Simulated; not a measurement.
# AlGaN2: random displacements, part 2 of 2

The task, for AlGaN2: see what random moves of the atoms cost.

DFT r2SCAN, scalar-relativistic, plane waves, PAW. The steps go on from the part before.

## 8. Point rms move = 0.196 Å

Contents of input.yaml:

```yaml
crystal:
  lattice:
    - [3.2336554848, -0.0845873769, 0.0243099058]
    - [-1.6900825596, 2.4923416308, 0.150749392]
    - [0.039393918, 0.3048231427, 5.1906566501]
  atoms:
    - { symbol: Al, position: [-0.0293450348, -0.0151061788, 1.0163008925] }
    - { symbol: Ga, position: [0.7228823137, 0.3930741744, 0.5216383768] }
    - { symbol: "N", position: [0.6363906293, 0.2949136061, 0.1238677478] }
    - { symbol: "N", position: [0.0034054251, -0.006214935, 0.5745929929] }
basis:
  ecutwfc: 500
kpoints:
  mp_grid: { grid: [12, 12, 6] }
hamiltonian:
  xc: r2scan
scf:
  occupations: { method: gaussian, width: 0.05 }
output:
  forces: true
  stress: true
  eigenvalues: true
```

Command:

```console
dft run input.yaml --threads 2 --pin off --max-ram 5120MiB --backend cpu --events-out ev --progress --plain --runs-dir out
```

Log:

```text
Warning: RAYON_NUM_THREADS=2 ignored (pool sized by the plan → 2); use --threads N
[... 11 set-up lines as earlier in the session ...]
Crystal: 4 atoms, lattice volume = 40.927 Å³
Basis set: ecut = 500 eV, 1039 PW (Γ), exchange–correlation on 96×96×160 points (64 copies of the dense FFT grid, shifted against one another)
Bands: 17, of which v1, the nominal top of the filled ones, is band 13 counted from 1 (12 counted from 0)
[... 1 set-up line as earlier in the session ...]
Space group: P1 (ITA 1), of the structure as read, at distance tolerance 3.4e-5 Å
k-points: 436 of 864 (time reversal used)
[... 13 set-up lines as earlier in the session ...]
SCF iter   1: F=—  HF=-5101.427808 eV  |F-HF|=—  |Δ(HF+E_count)|=         —  Δρ=1.09e-2  dr2=3.51e-2  dr2_τ=3.59e-1  ethr=1.77e-3  ⟨swp⟩=5.7  Hψ=39401  notcnv=0
preconditioner: auto → none  [insulator: Δε(μ)=2.858 eV  Ē_g=17.033 eV  σ=0.050 eV  W_gap=1.00  n_scr=10 (ndim 8)  ℏωp=29.6 eV  f_vac=0.000  D(μ)=0.00/eV (n_scr^D=0)  ε∞_Penn≈4.0]
SCF iter   2: F=—  HF=-5101.533952 eV  |F-HF|=—  |Δ(HF+E_count)|=   1.06e-1  Δρ=4.77e-3  dr2=5.15e-3  dr2_τ=2.79e-4  ethr=1.35e-4  ⟨swp⟩=2.6  Hψ=18707  notcnv=0
SCF iter   3: F=—  HF=-5101.533425 eV  |F-HF|=—  |Δ(HF+E_count)|=   5.27e-4  Δρ=2.85e-3  dr2=1.32e-3  dr2_τ=6.97e-5  ethr=1.98e-5  ⟨swp⟩=2.0  Hψ=13988  notcnv=0
SCF iter   4: F=—  HF=-5101.533420 eV  |F-HF|=—  |Δ(HF+E_count)|=   5.07e-6  Δρ=7.42e-4  dr2=2.10e-4  dr2_τ=2.45e-5  ethr=5.08e-6  ⟨swp⟩=2.2  Hψ=10371  notcnv=0
SCF iter   5: F=—  HF=-5101.533380 eV  |F-HF|=—  |Δ(HF+E_count)|=   3.97e-5  Δρ=1.52e-4  dr2=9.25e-6  dr2_τ=2.05e-6  ethr=8.08e-7  ⟨swp⟩=2.1  Hψ=12223  notcnv=0
SCF iter   6: F=—  HF=-5101.533378 eV  |F-HF|=—  |Δ(HF+E_count)|=   1.73e-6  Δρ=5.25e-5  dr2=6.04e-7  dr2_τ=9.89e-8  ethr=3.56e-8  ⟨swp⟩=2.9  Hψ=12843  notcnv=0
SCF iter   7: F=-5101.533378 eV  HF=-5101.533378 eV  |F-HF|=7.35e-8  |Δ(HF+E_count)|=   3.89e-8  Δρ=2.41e-5  dr2=7.74e-8  dr2_τ=8.64e-9  ethr=3.85e-10  ⟨swp⟩=5.8  Hψ=35866  notcnv=0
SCF 1 converged in 7 iterations: F = -5101.533378 eV  dr2 = 7.74e-8
SCF converged after 7 iterations
Free energy (F): -5101.533378 eV
Harris-Foulkes:  -5101.533378 eV  (|F-HF|=7.35e-8)
Internal energy: -5101.533378 eV  (E = F + TS)
E sigma→0 (E₀):  -5101.533378 eV
Fermi energy:    11.123851 eV
--- Per-component energies (eV) ---
  E_band       = 6.334872
  E_kinetic    = 416.931842
  E_local      = -2678.597678  (includes V_loc(G=0)·N_el)
  E_nonlocal   = 532.224819
  E_hartree    = 1229.831985
  E_xc         = -223.963062
  E_vxc        = -267.477725  (∫ρ·V_xc dr)
  E_paw        = -2737.599509  (= ΣΔE_a)
  E_vpaw       = -470.904225  (= ΣTr[D̂ρ^β])
  E_aug_tail   = -0.000000  (compensation charges beyond the density's cutoff)
  E_vtau       = 14.497456  (kinetic-family band-sum trace: ∫τ·v_τ [+ j·A + Jᵃ·Aᵃ] dr)
  E_ewald      = -1639.589467
  E_core_change = -0.772307  (= ΣΔE_core)
  E_smearing   = -0.000000  (= −TS)
  E_closure    = -0.000000  (closes the sum)
  Σ components = -5101.533378   (vs F -5101.533378, Δ=0.00e0)
--- Forces (eV/Å), atoms counted from 1 ---
  atom   1  Al     0.22055113     2.25120278    -0.49269158
  atom   2  Ga     0.59494111   -12.43435799    -4.52444538
  atom   3  N      0.20551905    -2.17796883    -1.10953788
  atom   4  N     -1.02104491    12.36102312     6.12667933
  max |Σ_I F_I| component: 1.01e-4 eV/Å
--- Stress (GPa, compression-positive) ---
        1.908122       4.001089      -1.576589
        4.001073     114.078040       4.321409
       -1.576582       4.321528       0.242994
  P = ⅓ Tr σ = 38.7431 GPa (387.431 kbar)
--- Band table (eV; the first three rows and the last of 436) ---
  k-point 0: bands = ["-8.6974", "-6.3921", "-4.9223", "-4.7631", "-4.3074", "-4.1837", "-3.3737", "2.4344", "7.8617", "8.6309", "8.8468", "9.2898", "9.6818", "12.5659", "15.5716", "19.6025", "20.0102"]
  k-point 1: bands = ["-8.6654", "-6.4052", "-4.9223", "-4.7624", "-4.3100", "-4.1838", "-3.5166", "2.8516", "7.8776", "8.4514", "8.7325", "8.9296", "9.5629", "13.1940", "15.6091", "19.2041", "19.9389"]
  k-point 2: bands = ["-8.5979", "-6.4351", "-4.9225", "-4.7606", "-4.3182", "-4.1839", "-3.7730", "3.9147", "7.0920", "7.9482", "8.6636", "8.8947", "9.4974", "14.2452", "15.6705", "18.3278", "19.9017"]
  k-point 435: bands = ["-7.6657", "-5.2261", "-4.6272", "-4.5230", "-4.2504", "-4.1121", "-2.9983", "1.6445", "3.0824", "7.3069", "7.4502", "8.0570", "8.5219", "13.5154", "15.5582", "19.1323", "19.5371"]
```

It took 31 s on 2 threads of Arm Neoverse V2, shared host; peak memory 0.75 GiB.

## 9. At rms move = 0.551 Å

Contents of input.yaml:

```yaml
crystal:
  lattice:
    - [3.2243011526, -0.0281857907, -0.0098185424]
    - [-1.636560187, 2.6328469392, 0.0653496665]
    - [-0.0159108332, 0.1130947812, 5.1393033913]
  atoms:
    - { symbol: Al, position: [-0.0096153209, 0.088618697, 0.9810181325] }
    - { symbol: Ga, position: [0.6699946279, 0.0776504757, 0.5407455461] }
    - { symbol: "N", position: [0.6833086282, 0.538957802, 0.0881468789] }
    - { symbol: "N", position: [-0.0103546017, -0.038560308, 0.6264894525] }
basis:
  ecutwfc: 500
kpoints:
  mp_grid: { grid: [12, 12, 6] }
hamiltonian:
  xc: r2scan
scf:
  occupations: { method: gaussian, width: 0.05 }
output:
  forces: true
  stress: true
  eigenvalues: true
```

Command:

```console
dft run input.yaml --threads 2 --pin off --max-ram 5120MiB --backend cpu --events-out ev --progress --plain --runs-dir out
```

Log:

```text
Warning: RAYON_NUM_THREADS=2 ignored (pool sized by the plan → 2); use --threads N
[... 11 set-up lines as earlier in the session ...]
Crystal: 4 atoms, lattice volume = 43.369 Å³
Basis set: ecut = 500 eV, 1101 PW (Γ), exchange–correlation on 96×96×160 points (64 copies of the dense FFT grid, shifted against one another)
Bands: 17, of which v1, the nominal top of the filled ones, is band 13 counted from 1 (12 counted from 0)
[... 2 set-up lines as earlier in the session ...]
k-points: 436 of 864 (time reversal used)
[... 13 set-up lines as earlier in the session ...]
SCF iter   1: F=—  HF=-5093.536843 eV  |F-HF|=—  |Δ(HF+E_count)|=         —  Δρ=1.68e-2  dr2=9.49e-2  dr2_τ=5.28e-1  ethr=1.77e-3  ⟨swp⟩=5.9  Hψ=41534  notcnv=0
preconditioner: auto → none  [insulator: Δε(μ)=1.605 eV  Ē_g=16.661 eV  σ=0.050 eV  W_gap=1.00  n_scr=10 (ndim 8)  ℏωp=28.8 eV  f_vac=0.000  D(μ)=0.00/eV (n_scr^D=0)  ε∞_Penn≈4.0]
SCF iter   2: F=—  HF=-5093.615816 eV  |F-HF|=—  |Δ(HF+E_count)|=   7.90e-2  Δρ=7.87e-3  dr2=1.83e-2  dr2_τ=3.95e-3  ethr=3.65e-4  ⟨swp⟩=3.0  Hψ=19270  notcnv=0
SCF iter   3: F=—  HF=-5093.614543 eV  |F-HF|=—  |Δ(HF+E_count)|=   1.27e-3  Δρ=4.28e-3  dr2=4.62e-3  dr2_τ=6.06e-4  ethr=7.03e-5  ⟨swp⟩=2.7  Hψ=13953  notcnv=0
SCF iter   4: F=—  HF=-5093.614689 eV  |F-HF|=—  |Δ(HF+E_count)|=   1.46e-4  Δρ=2.00e-3  dr2=1.28e-3  dr2_τ=1.96e-4  ethr=1.78e-5  ⟨swp⟩=2.2  Hψ=11062  notcnv=0
SCF iter   5: F=—  HF=-5093.614619 eV  |F-HF|=—  |Δ(HF+E_count)|=   6.95e-5  Δρ=3.11e-4  dr2=2.31e-5  dr2_τ=2.97e-6  ethr=4.93e-6  ⟨swp⟩=2.5  Hψ=13843  notcnv=0
SCF iter   6: F=—  HF=-5093.614628 eV  |F-HF|=—  |Δ(HF+E_count)|=   8.23e-6  Δρ=1.19e-4  dr2=4.06e-6  dr2_τ=4.03e-7  ethr=8.89e-8  ⟨swp⟩=2.0  Hψ=13101  notcnv=0
SCF iter   7: F=—  HF=-5093.614628 eV  |F-HF|=—  |Δ(HF+E_count)|=   4.00e-7  Δρ=5.31e-5  dr2=5.56e-7  dr2_τ=3.03e-8  ethr=1.56e-8  ⟨swp⟩=2.0  Hψ=12459  notcnv=0
SCF iter   8: F=-5093.614628 eV  HF=-5093.614628 eV  |F-HF|=1.79e-8  |Δ(HF+E_count)|=   3.87e-7  Δρ=9.72e-6  dr2=3.37e-8  dr2_τ=2.75e-9  ethr=3.85e-10  ⟨swp⟩=6.0  Hψ=35989  notcnv=0
SCF 1 converged in 8 iterations: F = -5093.614628 eV  dr2 = 3.37e-8
SCF converged after 8 iterations
Free energy (F): -5093.614628 eV
Harris-Foulkes:  -5093.614628 eV  (|F-HF|=1.79e-8)
Internal energy: -5093.614628 eV  (E = F + TS)
E sigma→0 (E₀):  -5093.614628 eV
Fermi energy:    9.748562 eV
--- Per-component energies (eV) ---
  E_band       = -36.519110
  E_kinetic    = 419.845996
  E_local      = -2681.017072  (includes V_loc(G=0)·N_el)
  E_nonlocal   = 535.204509
  E_hartree    = 1204.169547
  E_xc         = -224.699567
  E_vxc        = -268.456076  (∫ρ·V_xc dr)
  E_paw        = -2734.949663  (= ΣΔE_a)
  E_vpaw       = -465.175953  (= ΣTr[D̂ρ^β])
  E_aug_tail   = -0.000000  (compensation charges beyond the density's cutoff)
  E_vtau       = 14.738223  (kinetic-family band-sum trace: ∫τ·v_τ [+ j·A + Jᵃ·Aᵃ] dr)
  E_ewald      = -1611.396072
  E_core_change = -0.772307  (= ΣΔE_core)
  E_smearing   = -0.000000  (= −TS)
  E_closure    = -0.000000  (closes the sum)
  Σ components = -5093.614628   (vs F -5093.614628, Δ=0.00e0)
--- Forces (eV/Å), atoms counted from 1 ---
  atom   1  Al     1.71698504    11.72148377    -0.41404628
  atom   2  Ga   -37.70045350     9.63225543   -14.79082727
  atom   3  N     -0.33022267   -13.63240812     4.03914926
  atom   4  N     36.31364482    -7.72126831    11.16577509
  max |Σ_I F_I| component: 6.28e-5 eV/Å
--- Stress (GPa, compression-positive) ---
      131.868845     -26.786853      60.772023
      -26.787029      62.377894     -41.882002
       60.772164     -41.881946      42.819610
  P = ⅓ Tr σ = 79.0221 GPa (790.221 kbar)
--- Band table (eV; the first three rows and the last of 436) ---
  k-point 0: bands = ["-11.8137", "-7.7866", "-7.6834", "-7.0410", "-6.9448", "-6.8085", "-4.9084", "1.9063", "5.9385", "7.2693", "7.9449", "8.5212", "8.9080", "10.5891", "14.8762", "15.9696", "19.0477"]
  k-point 1: bands = ["-11.8089", "-7.7841", "-7.6836", "-7.0364", "-6.9437", "-6.7477", "-5.0759", "2.2379", "5.9361", "7.2443", "7.8203", "8.2750", "8.6387", "11.0321", "14.5256", "16.4750", "19.0053"]
  k-point 2: bands = ["-11.7993", "-7.7794", "-7.6840", "-7.0307", "-6.9427", "-6.5752", "-5.4422", "3.0389", "5.8908", "6.7254", "7.5580", "7.9737", "8.6094", "11.5979", "14.1046", "17.3074", "18.9150"]
  k-point 435: bands = ["-11.1641", "-7.7274", "-7.5751", "-7.0476", "-6.9315", "-5.1397", "-4.6763", "0.4583", "3.2806", "5.2531", "6.0010", "7.3364", "8.0787", "12.5803", "14.8876", "15.2580", "17.4913"]
```

Run time: 37 s. Hardware: 2 threads of Arm Neoverse V2, shared host; peak memory 0.77 GiB.

## 10. Point rms move = 0.076 Å

Contents of input.yaml:

```yaml
crystal:
  lattice:
    - [3.2127587193, -0.0048241096, 0.0354919638]
    - [-1.6105571611, 2.6990597581, -0.007512056]
    - [0.0575143121, 0.0191495043, 5.0886536731]
  atoms:
    - { symbol: Al, position: [0.0304726647, -0.0005128079, 0.9950331625] }
    - { symbol: Ga, position: [0.6580885128, 0.3334202566, 0.4931950329] }
    - { symbol: "N", position: [0.6388776416, 0.3234222935, 0.1255334416] }
    - { symbol: "N", position: [0.0058945143, 0.0103369245, 0.622638373] }
basis:
  ecutwfc: 500
kpoints:
  mp_grid: { grid: [12, 12, 6] }
hamiltonian:
  xc: r2scan
scf:
  occupations: { method: gaussian, width: 0.05 }
output:
  forces: true
  stress: true
  eigenvalues: true
```

Command:

```console
dft run input.yaml --threads 2 --pin off --max-ram 5120MiB --backend cpu --events-out ev --progress --plain --runs-dir out
```

Log:

```text
[... 40 lines left out ...]
SCF 1 converged in 8 iterations: F = -5104.553992 eV  dr2 = 4.79e-9
SCF converged after 8 iterations
Free energy (F): -5104.553992 eV
Harris-Foulkes:  -5104.553992 eV  (|F-HF|=2.43e-9)
Internal energy: -5104.553992 eV  (E = F + TS)
E sigma→0 (E₀):  -5104.553992 eV
Fermi energy:    9.916118 eV
--- Per-component energies (eV) ---
  E_band       = -13.862393
  E_kinetic    = 407.082635
  E_local      = -2600.144162  (includes V_loc(G=0)·N_el)
  E_nonlocal   = 530.705455
  E_hartree    = 1186.202988
  E_xc         = -220.467505
  E_vxc        = -262.623353  (∫ρ·V_xc dr)
  E_paw        = -2739.574700  (= ΣΔE_a)
  E_vpaw       = -475.545236  (= ΣTr[D̂ρ^β])
  E_aug_tail   = -0.000005  (compensation charges beyond the density's cutoff)
  E_vtau       = 14.255943  (kinetic-family band-sum trace: ∫τ·v_τ [+ j·A + Jᵃ·Aᵃ] dr)
  E_ewald      = -1667.586390
  E_core_change = -0.772307  (= ΣΔE_core)
  E_smearing   = -0.000000  (= −TS)
  E_closure    = -0.000000  (closes the sum)
  Σ components = -5104.553992   (vs F -5104.553992, Δ=0.00e0)
--- Forces (eV/Å), atoms counted from 1 ---
  atom   1  Al    -1.96811377    -0.51576560     0.22674933
  atom   2  Ga     0.58162193     0.15804820     0.75354649
  atom   3  N      1.83731384     0.55963417    -1.65961209
  atom   4  N     -0.45081254    -0.20191776     0.67929008
  max |Σ_I F_I| component: 2.62e-5 eV/Å
--- Stress (GPa, compression-positive) ---
       -4.611889       4.977841      -0.990418
        4.977857      -0.095075       0.087319
       -0.990344       0.087415       4.461924
  P = ⅓ Tr σ = -0.0817 GPa (-0.817 kbar)
--- Band table (eV; the first three rows and the last of 436) ---
  k-point 0: bands = ["-8.2465", "-6.9647", "-5.3471", "-5.3077", "-5.0512", "-5.0364", "-4.3358", "1.4680", "6.7731", "7.3908", "7.8866", "8.1963", "8.3497", "11.4825", "14.1833", "18.6227", "19.1919"]
  k-point 1: bands = ["-8.1573", "-7.0232", "-5.3471", "-5.3078", "-5.0516", "-5.0367", "-4.5083", "1.8869", "6.8077", "7.3475", "7.4519", "8.0409", "8.3040", "12.0119", "14.2477", "18.4316", "19.1512"]
  k-point 2: bands = ["-7.9162", "-7.2057", "-5.3470", "-5.3079", "-5.0526", "-5.0375", "-4.8175", "2.9222", "6.0632", "6.9354", "7.5515", "7.8993", "8.1987", "12.9502", "14.3416", "18.0480", "18.9531"]
  k-point 435: bands = ["-7.0774", "-6.5187", "-5.2179", "-5.1936", "-4.9947", "-4.5941", "-3.9553", "1.5784", "2.6432", "5.9376", "6.2194", "6.6399", "6.8016", "13.4025", "13.9467", "16.7724", "17.9396"]
```

Wall time 34 s (2 threads of Arm Neoverse V2, shared host); peak memory 0.78 GiB.

## 11. At rms move = 0.516 Å

Contents of input.yaml:

```yaml
crystal:
  lattice:
    - [3.0016193552, 0.162934602, 0.1826262688]
    - [-1.3597041731, 2.6766166135, -0.1399461106]
    - [0.2959437322, -0.0910009898, 4.8513869551]
  atoms:
    - { symbol: Al, position: [0.2068562361, 0.165582393, 0.9970065574] }
    - { symbol: Ga, position: [0.4883647498, 0.2161866377, 0.4330732215] }
    - { symbol: "N", position: [0.5516039652, 0.17474163, 0.1395935932] }
    - { symbol: "N", position: [0.0865083823, 0.110156006, 0.6667266379] }
basis:
  ecutwfc: 500
kpoints:
  mp_grid: { grid: [12, 12, 6] }
hamiltonian:
  xc: r2scan
scf:
  occupations: { method: gaussian, width: 0.05 }
output:
  forces: true
  stress: true
  eigenvalues: true
```

Command:

```console
dft run input.yaml --threads 2 --pin off --max-ram 5120MiB --backend cpu --events-out ev --progress --plain --runs-dir out
```

Log:

```text
Warning: RAYON_NUM_THREADS=2 ignored (pool sized by the plan → 2); use --threads N
[... 11 set-up lines as earlier in the session ...]
Crystal: 4 atoms, lattice volume = 39.885 Å³
Basis set: ecut = 500 eV, 1005 PW (Γ), exchange–correlation on 96×96×144 points (64 copies of the dense FFT grid, shifted against one another)
Bands: 17, of which v1, the nominal top of the filled ones, is band 13 counted from 1 (12 counted from 0)
[... 2 set-up lines as earlier in the session ...]
k-points: 436 of 864 (time reversal used)
[... 13 set-up lines as earlier in the session ...]
SCF iter   1: F=—  HF=-5089.230513 eV  |F-HF|=—  |Δ(HF+E_count)|=         —  Δρ=1.71e-2  dr2=1.35e-1  dr2_τ=8.49e-1  ethr=1.77e-3  ⟨swp⟩=6.1  Hψ=44742  notcnv=0
preconditioner: auto → none  [insulator: Δε(μ)=1.761 eV  Ē_g=17.167 eV  σ=0.050 eV  W_gap=1.00  n_scr=10 (ndim 8)  ℏωp=30.0 eV  f_vac=0.000  D(μ)=0.00/eV (n_scr^D=0)  ε∞_Penn≈4.0]
SCF iter   2: F=—  HF=-5089.291750 eV  |F-HF|=—  |Δ(HF+E_count)|=   6.12e-2  Δρ=9.82e-3  dr2=2.87e-2  dr2_τ=5.33e-3  ethr=5.20e-4  ⟨swp⟩=2.9  Hψ=18951  notcnv=0
SCF iter   3: F=—  HF=-5089.286110 eV  |F-HF|=—  |Δ(HF+E_count)|=   5.64e-3  Δρ=3.93e-3  dr2=3.66e-3  dr2_τ=5.66e-4  ethr=1.10e-4  ⟨swp⟩=3.0  Hψ=14826  notcnv=0
SCF iter   4: F=—  HF=-5089.286335 eV  |F-HF|=—  |Δ(HF+E_count)|=   2.25e-4  Δρ=1.67e-3  dr2=6.72e-4  dr2_τ=9.79e-5  ethr=1.41e-5  ⟨swp⟩=2.5  Hψ=15190  notcnv=0
SCF iter   5: F=—  HF=-5089.286292 eV  |F-HF|=—  |Δ(HF+E_count)|=   4.27e-5  Δρ=4.10e-4  dr2=3.25e-5  dr2_τ=4.49e-6  ethr=2.58e-6  ⟨swp⟩=2.0  Hψ=13577  notcnv=0
SCF iter   6: F=—  HF=-5089.286304 eV  |F-HF|=—  |Δ(HF+E_count)|=   1.21e-5  Δρ=1.56e-4  dr2=3.40e-6  dr2_τ=4.04e-7  ethr=1.25e-7  ⟨swp⟩=2.0  Hψ=12477  notcnv=0
SCF iter   7: F=—  HF=-5089.286307 eV  |F-HF|=—  |Δ(HF+E_count)|=   3.14e-6  Δρ=4.07e-5  dr2=5.30e-7  dr2_τ=4.21e-8  ethr=1.31e-8  ⟨swp⟩=2.0  Hψ=11393  notcnv=0
SCF iter   8: F=-5089.286307 eV  HF=-5089.286307 eV  |F-HF|=5.69e-9  |Δ(HF+E_count)|=   6.38e-8  Δρ=6.75e-6  dr2=1.14e-8  dr2_τ=1.48e-9  ethr=3.85e-10  ⟨swp⟩=6.0  Hψ=37836  notcnv=0
SCF 1 converged in 8 iterations: F = -5089.286307 eV  dr2 = 1.14e-8
SCF converged after 8 iterations
Free energy (F): -5089.286307 eV
Harris-Foulkes:  -5089.286307 eV  (|F-HF|=5.69e-9)
Internal energy: -5089.286307 eV  (E = F + TS)
E sigma→0 (E₀):  -5089.286307 eV
Fermi energy:    11.611557 eV
--- Per-component energies (eV) ---
  E_band       = -4.288976
  E_kinetic    = 439.130749
  E_local      = -2683.060044  (includes V_loc(G=0)·N_el)
  E_nonlocal   = 539.541378
  E_hartree    = 1211.413862
  E_xc         = -230.477609
  E_vxc        = -276.495430  (∫ρ·V_xc dr)
  E_paw        = -2734.518594  (= ΣΔE_a)
  E_vpaw       = -461.451375  (= ΣTr[D̂ρ^β])
  E_aug_tail   = -0.000004  (compensation charges beyond the density's cutoff)
  E_vtau       = 15.215043  (kinetic-family band-sum trace: ∫τ·v_τ [+ j·A + Jᵃ·Aᵃ] dr)
  E_ewald      = -1630.543739
  E_core_change = -0.772307  (= ΣΔE_core)
  E_smearing   = -0.000000  (= −TS)
  E_closure    = 0.000000  (closes the sum)
  Σ components = -5089.286307   (vs F -5089.286307, Δ=0.00e0)
--- Forces (eV/Å), atoms counted from 1 ---
  atom   1  Al   -30.74385494    -1.87167387   -21.51153808
  atom   2  Ga     6.85543384     4.05671032    17.89639927
  atom   3  N     33.59888557     1.21112885    -2.37105360
  atom   4  N     -9.71044993    -3.39615590     5.98627713
  max |Σ_I F_I| component: 8.47e-5 eV/Å
--- Stress (GPa, compression-positive) ---
      172.164582      12.514584      30.833146
       12.514437      20.330014      -4.885430
       30.834773      -4.885345     289.872393
  P = ⅓ Tr σ = 160.7890 GPa (1607.890 kbar)
--- Band table (eV; the first three rows and the last of 436) ---
  k-point 0: bands = ["-10.3070", "-7.0270", "-5.1881", "-5.0359", "-4.8303", "-4.8013", "-3.5867", "1.4968", "5.8117", "7.1047", "8.4301", "10.2339", "10.8999", "12.7092", "15.4258", "18.7780", "22.2014"]
  k-point 1: bands = ["-10.2539", "-7.1051", "-5.1879", "-5.0324", "-4.8373", "-4.8093", "-3.7171", "1.9389", "5.8230", "7.1142", "7.9567", "10.2123", "10.8684", "12.9805", "15.4131", "18.7711", "21.9067"]
  k-point 2: bands = ["-10.1382", "-7.2763", "-5.1875", "-5.0208", "-4.8674", "-4.8165", "-3.9276", "2.9685", "5.8423", "6.7959", "7.2332", "10.1704", "10.8033", "13.5152", "15.3069", "18.9543", "20.9230"]
  k-point 435: bands = ["-9.4355", "-6.9953", "-5.3555", "-4.9709", "-4.7214", "-3.8220", "-2.5522", "2.0558", "3.6930", "5.4521", "6.9032", "8.3608", "8.9911", "13.3543", "13.8503", "16.9517", "19.5740"]
```

Run time: 32 s. Hardware: 2 threads of Arm Neoverse V2, shared host; peak memory 0.72 GiB.

## 12. Results of the scan

All points in order; energies are free energies above the reference cell:

| rms move (Å) | ΔE (meV/atom) | largest force (eV/Å) | shortest distance (Å) | pressure (GPa) | gap on the mesh (eV) |
| --- | --- | --- | --- | --- | --- |
| 0.000 | 0.0 | 0.08 | 1.89 | -0.4 | 3.37 |
| 0.076 | 71.7 | 2.54 | 1.82 | -0.1 | 3.13 |
| 0.083 | 57.5 | 1.99 | 1.82 | 1.3 | 3.27 |
| 0.196 | 826.9 | 13.83 | 1.54 | 38.7 | 2.88 |
| 0.196 | 528.3 | 9.89 | 1.63 | 20.2 | 2.78 |
| 0.251 | 1089.5 | 21.49 | 1.43 | 30.6 | 1.97 |
| 0.323 | 1814.4 | 26.06 | 1.42 | 42.4 | 1.68 |
| 0.516 | 3888.6 | 37.57 | 1.31 | 160.8 | 1.42 |
| 0.551 | 2806.6 | 41.63 | 1.33 | 79.0 | 1.68 |

## 13. What came out

The summary covers parts 1 to 2.

| quantity | value |
| --- | --- |
| costliest cell | 3888.6 meV/atom at an rms move of 0.516 Å |

What this shows: The cost runs from 57.5 to 3888.6 meV/atom. Energy over the square of the rms move lies between 8.5 and 21.5 eV/Å² per atom; a harmonic solid under isotropic random moves would keep it roughly constant, while strain and close contacts change it. The gap on the mesh stays between 1.42 and 3.37 eV. Where forces pass 15 eV/Å atoms stand far too close, the PAW spheres overlap strongly and those numbers are rough.
